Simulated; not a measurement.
**GeNH₂ (quartet): correlated methods under varied settings at distance Ge1–N2 = 1.531 Å**

Aim: run GeNH₂ (quartet) at one geometry under a spread of methods and options, and see what each costs and gives.

Method: the settings change from run to run; program: unnamed code, Gaussian basis.

26 further runs of the same task are left out: 20 that didn't finish, 6 set aside as unsound or not needed.

**1. The geometry**

The geometry derives from a PBE0/def2-TZVP stationary point (not a proven minimum). One bond is set to the value named and the two fragments are kept rigid. No spin-orbit coupling is included. The filled d shell of Ge may be among the frozen orbitals whatever the setting's name suggests; the logs give the count.

4 atoms, charge 0, spin multiplicity 4.

Atoms are counted from 1 here; the program's logs count them from 0.

Bond lengths: Ge1–N2 1.531 Å, Ge1–H3 1.555 Å, Ge1–H4 1.555 Å. Angles: N2–Ge1–H3 106.3°, N2–Ge1–H4 106.3°, H3–Ge1–H4 108.1°.

**2. MP2 on ROHF/cc-pVDZ**

in.yaml reads:

```yaml
crystal:
  periodic: [false, false, false]
  atoms:
    - {symbol: Ge, position_ang: [-0.030975, 0.000000, 0.230600]}
    - {symbol: N, position_ang: [0.053271, 0.000001, -1.298080]}
    - {symbol: H, position_ang: [0.746017, -1.258240, 0.709876]}
    - {symbol: H, position_ang: [0.746016, 1.258240, 0.709877]}
basis:
  gaussian: {orbitals: cc-pVDZ, point_charges: [{charge: 0.50, position_ang: [5.076, 0.897, -0.545]}]}
magnetization: {spin_polarized: false, initial_magnetization: 3}
correlation: {method: mp2, electrons: outside_noble_gas}
accuracy: high
scf: {lower_state_search: off}
output: {forces: true}
```

The run is started by

```sh
dft run in.yaml --threads 1 --pin off --events-out ev --progress --plain --max-ram 2393MiB
```

The program printed:

```text
Functional definition: HF
  name "HF"
  cite "Fock, Z. Phys. 61, 126 (1930) doi:10.1007/BF01340294"
  parent pbe
  exchange = exact_x
  correlation = 0
these checks for a lower state are left out or cut short: starts, cluster_reference, orbital_swaps, neighbouring_geometries, increment
1114 factors; integrals over basis functions are off by at most 4.4e-9 eV
mean field evaluation 1: about -57977.3964 eV, gradient 1.6e1 eV
mean field evaluation 2: about -57977.4120 eV, gradient 1.6e1 eV
mean field evaluation 4: about -57979.8210 eV, gradient 3.5e0 eV
mean field evaluation 8: about -57980.1813 eV, gradient 4.4e-1 eV
mean field evaluation 16: about -57980.2095 eV, gradient 5.7e-7 eV
mean field -57980.20951262 eV, -2130.7333991913 hartree, gradient 1.2e-8 eV, S^2 3.750000; 0 other end points of the search recorded, 0 dependent functions left out
15 core orbitals not correlated: weight in the atoms' cores, before any rotation towards them, 0.978 or more for the frozen orbitals, at most 0.021 for the correlated occupied ones
reference -57980.20951262 eV, -2130.7333991913 hartree; 7, 4 occupied and 29, 32 virtual orbitals, 1114 factors
second order -4.76563543 eV of doubles, -0.12594786 eV of singles
the calculation of the forces begins
Total energy: -57985.10109591 eV, -2130.9131615617 hartree
Atom 0 at    -0.030975     0.000000     0.230600 Å, force    -1.661569    -0.045869    18.272962 eV/Å
Atom 1 at     0.053271     0.000001    -1.298080 Å, force     1.164287     0.017297   -18.331863 eV/Å
Atom 2 at     0.746017    -1.258240     0.709876 Å, force     0.242730    -0.045968     0.034918 eV/Å
Atom 3 at     0.746016     1.258240     0.709877 Å, force     0.265596     0.075648     0.030682 eV/Å
Dipole moment:    -0.199041    -0.016982     0.151615 e Å
Checks for a lower state left out: starts, cluster_reference, orbital_swaps, neighbouring_geometries, increment
```

It took 4.4 s on 1 thread of Arm Neoverse V1, shared host.

**3. CCSDT on UHF/STO-3G**

in.yaml reads:

```yaml
crystal:
  periodic: [false, false, false]
  atoms:
    - {symbol: Ge, position_ang: [-0.030975, 0.000000, 0.230600]}
    - {symbol: N, position_ang: [0.053271, 0.000001, -1.298080]}
    - {symbol: H, position_ang: [0.746017, -1.258240, 0.709876]}
    - {symbol: H, position_ang: [0.746016, 1.258240, 0.709877]}
basis:
  gaussian: {orbitals: STO-3G}
magnetization: {spin_polarized: true, initial_magnetization: 3}
correlation: {method: ccsdt, electrons: outside_noble_gas}
output: {forces: true}
```

The command is unchanged.

The program printed:

```text
Functional definition: HF
  name "HF"
  cite "Fock, Z. Phys. 61, 126 (1930) doi:10.1007/BF01340294"
  parent pbe
  exchange = exact_x
  correlation = 0
352 factors; integrals over basis functions are off by at most 3.3e-8 eV
mean field evaluation 1: about -57319.4298 eV, gradient 8.9e0 eV
mean field evaluation 2: about -57319.4560 eV, gradient 8.9e0 eV
mean field evaluation 4: about -57320.7025 eV, gradient 1.3e0 eV
mean field evaluation 8: about -57320.7605 eV, gradient 3.7e-2 eV
mean field evaluation 16: about -57320.4683 eV, gradient 3.7e0 eV
mean field evaluation 32: about -57318.9035 eV, gradient 5.1e0 eV
mean field evaluation 64: about -57318.2985 eV, gradient 8.8e0 eV
mean field evaluation 96: about -57318.7142 eV, gradient 2.0e-2 eV
mean field -57320.76018886 eV, -2106.4990835340 hartree, gradient 1.3e-6 eV, S^2 3.764321; 5 other end points of the search recorded, 0 dependent functions left out
determinant -57320.76018886 eV, -2106.4990835340 hartree, with singles and doubles -57322.33416967 eV, -2106.5569262618 hartree
determinant -57319.79759410 eV, -2106.4637088289 hartree, with singles and doubles -57321.34212947 eV, -2106.5204694568 hartree
determinant -57318.71417610 eV, -2106.4238939518 hartree, with singles and doubles -57320.06140175 eV, -2106.4734035814 hartree
15 core orbitals not correlated, not the lowest: weight in the atoms' cores, before any rotation towards them, 0.766 or more for the frozen orbitals, at most 0.144 for the correlated occupied ones
reference -57320.76018886 eV, -2106.4990835340 hartree; 7, 4 occupied and 3, 6 virtual orbitals, 352 factors
second order -1.01458065 eV of doubles, -0.00000000 eV of singles
cycle   1  -1.32134899 eV  change   -3.1e-1 eV  update   5.9e-2
cycle   2  -1.55508319 eV  change   -2.3e-1 eV  update   3.0e-2
cycle   3  -1.59321860 eV  change   -3.8e-2 eV  update   1.5e-2
cycle   4  -1.61385557 eV  change   -2.1e-2 eV  update   9.5e-3
cycle   5  -1.61815255 eV  change   -4.3e-3 eV  update   5.2e-3
cycle   6  -1.61920578 eV  change   -1.1e-3 eV  update   4.0e-3
cycle   7  -1.61921650 eV  change   -1.1e-5 eV  update   3.3e-3
cycle   8  -1.62188933 eV  change   -2.7e-3 eV  update   2.2e-3
cycle   9  -1.62268612 eV  change   -8.0e-4 eV  update   9.9e-4
cycle  10  -1.62204909 eV  change    6.4e-4 eV  update   4.3e-4
cycle  11  -1.62186849 eV  change    1.8e-4 eV  update   2.2e-4
cycle  12  -1.62192046 eV  change   -5.2e-5 eV  update   9.1e-5
cycle  13  -1.62197852 eV  change   -5.8e-5 eV  update   4.4e-5
cycle  14  -1.62196357 eV  change    1.5e-5 eV  update   2.2e-5
cycle  15  -1.62194724 eV  change    1.6e-5 eV  update   1.2e-5
cycle  16  -1.62194206 eV  change    5.2e-6 eV  update   5.1e-6
cycle  17  -1.62194534 eV  change   -3.3e-6 eV  update   2.4e-6
cycle  18  -1.62194698 eV  change   -1.6e-6 eV  update   1.0e-6
cycle  19  -1.62194684 eV  change    1.5e-7 eV  update   6.3e-7
cycle  20  -1.62194610 eV  change    7.4e-7 eV  update   4.4e-7
the calculation of the forces begins
Total energy: -57322.38213496 eV, -2106.5586889537 hartree
Atom 0 at    -0.030975     0.000000     0.230600 Å, force    -0.968171    -0.000005    10.026320 eV/Å
Atom 1 at     0.053271     0.000001    -1.298080 Å, force     0.931228     0.000005    -9.216258 eV/Å
Atom 2 at     0.746017    -1.258240     0.709876 Å, force     0.018471     0.831461    -0.405030 eV/Å
Atom 3 at     0.746016     1.258240     0.709877 Å, force     0.018472    -0.831461    -0.405031 eV/Å
Dipole moment:    -0.083318    -0.000000     0.104453 e Å
```

It took 1.7 s on 1 thread of Arm Neoverse V1, shared host.

From the report: ⟨S²⟩ of the determinant 3.764 (pure quartet: 3.75); correlation -1.6219 eV; T1 0.029; largest double amplitude 0.06.

**4. CCSD(T) on UHF/def2-SVP**

Changes to in.yaml since step 3:

```diff
@@ -8,5 +8,6 @@
 basis:
-  gaussian: {orbitals: STO-3G}
+  gaussian: {orbitals: def2-SVP}
 magnetization: {spin_polarized: true, initial_magnetization: 3}
-correlation: {method: ccsdt, electrons: outside_noble_gas}
-output: {forces: true}
+correlation: {method: ccsd_t, electrons: valence}
+accuracy: high
+scf: {lower_state_search: off}
```

Launched as before.

The program printed:

```text
Functional definition: HF
  name "HF"
  cite "Fock, Z. Phys. 61, 126 (1930) doi:10.1007/BF01340294"
  parent pbe
  exchange = exact_x
  correlation = 0
these checks for a lower state are left out or cut short: stability, starts, cluster_reference, orbital_swaps, neighbouring_geometries, increment
1135 factors; integrals over basis functions are off by at most 4.3e-9 eV
mean field evaluation 1: about -57970.5251 eV, gradient 1.3e1 eV
mean field evaluation 2: about -57970.5801 eV, gradient 1.3e1 eV
mean field evaluation 4: about -57972.4149 eV, gradient 3.0e0 eV
mean field evaluation 8: about -57972.6794 eV, gradient 5.6e-1 eV
mean field evaluation 16: about -57972.7575 eV, gradient 1.0e-4 eV
mean field -57972.75746403 eV, -2130.4595414568 hartree, gradient 4.4e-8 eV, S^2 3.768776; 0 other end points of the search recorded, 0 dependent functions left out
10 core orbitals not correlated: weight in the atoms' cores, before any rotation towards them, 1.000 or more for the frozen orbitals, at most 0.000 for the correlated occupied ones
reference -57972.75746403 eV, -2130.4595414568 hartree; 12, 9 occupied and 34, 37 virtual orbitals, 1135 factors
second order -8.47078752 eV of doubles, -0.00000000 eV of singles
cycle   1  -8.68006687 eV  change   -2.1e-1 eV  update   8.0e-2
cycle   2  -9.03671836 eV  change   -3.6e-1 eV  update   3.0e-2
cycle   3  -9.10379182 eV  change   -6.7e-2 eV  update   2.0e-2
cycle   4  -9.10761245 eV  change   -3.8e-3 eV  update   1.1e-2
cycle   5  -9.11316511 eV  change   -5.6e-3 eV  update   6.8e-3
cycle   6  -9.11534084 eV  change   -2.2e-3 eV  update   5.2e-3
cycle   7  -9.11781152 eV  change   -2.5e-3 eV  update   4.3e-3
cycle   8  -9.12185467 eV  change   -4.0e-3 eV  update   3.3e-3
cycle   9  -9.12249822 eV  change   -6.4e-4 eV  update   1.7e-3
cycle  10  -9.12303940 eV  change   -5.4e-4 eV  update   5.2e-4
cycle  11  -9.12318984 eV  change   -1.5e-4 eV  update   2.0e-4
cycle  12  -9.12313665 eV  change    5.3e-5 eV  update   6.9e-5
cycle  13  -9.12311784 eV  change    1.9e-5 eV  update   2.9e-5
cycle  14  -9.12310013 eV  change    1.8e-5 eV  update   1.2e-5
cycle  15  -9.12309658 eV  change    3.6e-6 eV  update   5.5e-6
cycle  16  -9.12309718 eV  change   -6.0e-7 eV  update   2.4e-6
cycle  17  -9.12309602 eV  change    1.2e-6 eV  update   1.0e-6
cycle  18  -9.12309612 eV  change   -9.8e-8 eV  update   3.9e-7
cycle  19  -9.12309603 eV  change    8.6e-8 eV  update   2.5e-7
cycle  20  -9.12309606 eV  change   -3.1e-8 eV  update   2.0e-7
cycle  21  -9.12309603 eV  change    3.9e-8 eV  update   1.3e-7
cycle  22  -9.12309598 eV  change    4.6e-8 eV  update   7.0e-8
cycle  23  -9.12309598 eV  change   -1.5e-9 eV  update   3.2e-8
cycle  24  -9.12309596 eV  change    2.0e-8 eV  update   6.9e-8
cycle  25  -9.12309594 eV  change    1.9e-8 eV  update   2.5e-8
cycle  26  -9.12309593 eV  change    1.0e-8 eV  update   9.0e-9
cycle  27  -9.12309593 eV  change    4.5e-9 eV  update   4.2e-9
cycle  28  -9.12309593 eV  change    1.5e-9 eV  update   1.6e-9
perturbative correction -0.24558372 eV, -0.0090250353 hartree
Total energy: -57982.12614368 eV, -2130.8038340835 hartree
Checks for a lower state left out: stability, starts, cluster_reference, orbital_swaps, neighbouring_geometries, increment
```

It took 7 s on 1 thread of Arm Neoverse V1, shared host.

From the report: ⟨S²⟩ of the determinant 3.769 (pure quartet: 3.75); correlation -9.3687 eV; T1 0.029; largest double amplitude 0.04.

(Part 1 of 2 ends here.)
